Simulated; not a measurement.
# BH₇OSi₂: single points with varied inputs, part 2 of 2

Gaussian basis; the settings change from run to run.

**9. LC-wPBE/6-31G***

Options: multiplicity 3, high accuracy, the search for lower states set to light.

Input file in.yaml:

```yaml
crystal:
  periodic: [false, false, false]
  atoms:
    - {symbol: Si, position_ang: [-0.613724, 2.170734, 0.440521]}
    - {symbol: B, position_ang: [-0.458224, 0.147397, 0.363462]}
    - {symbol: O, position_ang: [0.502937, -0.439541, -0.377828]}
    - {symbol: Si, position_ang: [0.887303, -2.034031, -0.645025]}
    - {symbol: H, position_ang: [0.411507, 2.879424, -0.373727]}
    - {symbol: H, position_ang: [-0.492352, 2.629917, 1.854742]}
    - {symbol: H, position_ang: [-1.964677, 2.587535, -0.036085]}
    - {symbol: H, position_ang: [-1.225140, -0.555569, 0.979915]}
    - {symbol: H, position_ang: [0.787071, -2.284807, -2.101593]}
    - {symbol: H, position_ang: [-0.048986, -2.911363, 0.102058]}
    - {symbol: H, position_ang: [2.279586, -2.246596, -0.185740]}
basis:
  gaussian: {orbitals: "6-31G*"}
magnetization: {spin_polarized: true, initial_magnetization: 2}
hamiltonian: {xc: {name: LC-wPBE}}
accuracy: high
scf: {lower_state_search: light}
output: {forces: true}
```

The run is started by

```console
$ dft run in.yaml --threads 2 --pin off --events-out ev --progress --plain --max-ram 4352MiB
```

Standard output, shortened:

```text
Functional definition: LC-wPBE
  name "LC-wPBE"
  cite "Vydrov & Scuseria, J. Chem. Phys. 125, 234109 (2006) doi:10.1063/1.2409292"
  cite "Heyd & Scuseria, J. Chem. Phys. 120, 7274 (2004) doi:10.1063/1.1668634"
  cite "Ernzerhof & Perdew, J. Chem. Phys. 109, 3313 (1998) doi:10.1063/1.476928"
  cite "Perdew, Burke & Ernzerhof, Phys. Rev. Lett. 77, 3865 (1996) doi:10.1103/PhysRevLett.77.3865"
  parent pbe
[...]
1853 factors; integrals over basis functions are off by at most 6.7e-9 eV
598 factors; integrals over basis functions are off by at most 2.1e-9 eV
[...]
mean field -18581.76209605 eV, -682.8671618591 hartree, gradient 2.0e-8 eV, S^2 2.004879; 0 other end points of the search recorded, 0 dependent functions left out
[...]
reference -18581.76209605 eV, -682.8671618591 hartree; 25, 23 occupied and 57, 59 virtual orbitals, 1853 factors
[...]
Atom 1 at    -0.458224     0.147397     0.363462 Å, force     0.195969    -0.647350    -0.133439 eV/Å
Atom 2 at     0.502937    -0.439541    -0.377828 Å, force     0.636646    -0.315102    -0.494483 eV/Å
Atom 3 at     0.887303    -2.034031    -0.645025 Å, force     0.193146     0.294801    -0.157091 eV/Å
Atom 4 at     0.411507     2.879424    -0.373727 Å, force     0.065602    -0.458623    -0.041004 eV/Å
Atom 5 at    -0.492352     2.629917     1.854742 Å, force    -0.018325     0.015096    -0.013490 eV/Å
Atom 6 at    -1.964677     2.587535    -0.036085 Å, force     0.009406     0.019767     0.020896 eV/Å
Atom 7 at    -1.225140    -0.555569     0.979915 Å, force    -0.570729     0.837841     0.429560 eV/Å
Atom 8 at     0.787071    -2.284807    -2.101593 Å, force     0.018746    -0.120228     0.009841 eV/Å
Atom 9 at    -0.048986    -2.911363     0.102058 Å, force     0.035522     0.017163    -0.028400 eV/Å
Atom 10 at     2.279586    -2.246596    -0.185740 Å, force    -0.002561    -0.120673    -0.017278 eV/Å
Dipole moment:     0.030127    -0.050509    -0.022667 e Å
```

Wall time 11 s (2 threads of Arm Neoverse V2, shared host); peak memory 0.36 GiB.

Largest force 1.101 eV/Å, dipole 0.30 D, ⟨S²⟩ 2.005.

**10. r2SCAN0/aug-cc-pVTZ**

Options: charge -1, multiplicity 2, density fitting with cc-pVTZ-jkfit, a point charge of 0.50 e beside it.

in.yaml: that of step 9 with these lines changed.

```diff
@@ -15,7 +15,6 @@
 basis:
-  gaussian: {orbitals: "6-31G*"}
-magnetization: {spin_polarized: true, initial_magnetization: 2}
-hamiltonian: {xc: {name: LC-wPBE}}
-accuracy: high
-scf: {lower_state_search: light}
+  gaussian: {orbitals: aug-cc-pVTZ, fitting: {mean_field: cc-pVTZ-jkfit}, point_charges: [{charge: 0.50, position_ang: [7.111, -0.745, 0.843]}]}
+total_charge: -1
+magnetization: {spin_polarized: true, initial_magnetization: 1}
+hamiltonian: {xc: {name: r2SCAN0}}
 output: {forces: true}
```

Same command.

Standard output, shortened:

```text
Functional definition: r2SCAN0
  name "r2SCAN0"
  cite "Bursch, Neugebauer, Ehlert & Grimme, J. Chem. Phys. 156, 134105 (2022) doi:10.1063/5.0086040"
  cite "Furness, Kaplan, Ning, Perdew & Sun, J. Phys. Chem. Lett. 11, 8208 (2020) doi:10.1021/acs.jpclett.0c02405"
  cite "Furness, Kaplan, Ning, Perdew & Sun, J. Phys. Chem. Lett. 11, 9248 (2020) doi:10.1021/acs.jpclett.0c03077"
  parent r2scan
[...]
610 factors; integrals over basis functions are off by at most 7.4e-1 eV
[...]
mean field -18593.97895403 eV, -683.3161231091 hartree, gradient 5.5e-5 eV, S^2 0.750048; 1 other end points of the search recorded, 0 dependent functions left out
[...]
reference -18593.97900906 eV, -683.3161251313 hartree; 25, 24 occupied and 328, 329 virtual orbitals, 610 factors
Total energy: -18593.97900906 eV, -683.3161251313 hartree
[...]
Atom 1 at    -0.458224     0.147397     0.363462 Å, force     0.241668    -0.269245    -0.258409 eV/Å
Atom 2 at     0.502937    -0.439541    -0.377828 Å, force    -0.470507     0.260425     0.206316 eV/Å
Atom 3 at     0.887303    -2.034031    -0.645025 Å, force     0.632785    -0.402733     0.291212 eV/Å
Atom 4 at     0.411507     2.879424    -0.373727 Å, force    -0.100535    -0.014873     0.029935 eV/Å
Atom 5 at    -0.492352     2.629917     1.854742 Å, force    -0.036674    -0.004345    -0.072496 eV/Å
Atom 6 at    -1.964677     2.587535    -0.036085 Å, force     0.057593     0.039818     0.023328 eV/Å
Atom 7 at    -1.225140    -0.555569     0.979915 Å, force     0.044278     0.077206    -0.056619 eV/Å
Atom 8 at     0.787071    -2.284807    -2.101593 Å, force    -0.122304     0.072481     0.086636 eV/Å
Atom 9 at    -0.048986    -2.911363     0.102058 Å, force    -0.037513     0.065886    -0.070236 eV/Å
Atom 10 at     2.279586    -2.246596    -0.185740 Å, force     0.229604     0.468283    -0.118245 eV/Å
Dipole moment:    -4.519667     1.702109    -0.640038 e Å
```

Wall time 43 s (2 threads of Arm Neoverse V2, shared host); peak memory 0.88 GiB.

Largest force 0.805 eV/Å, ⟨S²⟩ 0.750.

**11. All runs side by side**

```csv
level,charge,multiplicity,geometry,functions,energy (eV),time
LC-wPBE/cc-pVTZ-DK,1,2,shaken,226,-18613.092,4.9 s
wPBEh/def2-TZVPP,0,1,relaxed,244,-18617.830,7.5 s
rPW86-PBE/6-31G*,0,1,relaxed,82,-18615.068,3.6 s
r2SCANh/6-31++G**,0,1,relaxed,126,-18589.896,6 s
SVWN5/aug-cc-pVTZ,0,1,shaken,353,-18508.539,7 s
B97M-V/def2-mTZVP,0,1,relaxed,108,-18590.630,12 s
LC-wPBE/6-31G,-1,2,relaxed,58,-18581.782,1.9 s
LC-wPBE/6-31G*,0,3,relaxed,82,-18581.762,11 s
r2SCAN0/aug-cc-pVTZ,-1,2,"relaxed, point charge",353,-18593.979,43 s
```

**12. Summary of results**

What follows sums up all 2 parts.

| quantity | value |
| --- | --- |
| runs | 9 |
| quickest | LC-wPBE/6-31G, 1.9 s |
| slowest | r2SCAN0/aug-cc-pVTZ, 43 s |
| spread of total energies, same state and geometry | 27.9 eV |
| dipole, same state and geometry | 1.68 to 1.93 D |

**Reading.** Run time spans a factor of 22, from LC-wPBE/6-31G to r2SCAN0/aug-cc-pVTZ. The jobs differ in tasks and options as well as level. Some of these runs are scalar-relativistic and others not, which shifts the totals of all-electron atoms past neon by eV; core potentials, where a basis has them, take the core out of the total altogether. At the PBE0-D4/def2-TZVP geometry and in the same state, runs without warnings or point charges leave forces up to 0.80 eV/Å (rPW86-PBE/6-31G*). At that geometry and state the dipole changes by 15 % between the lowest and highest value.
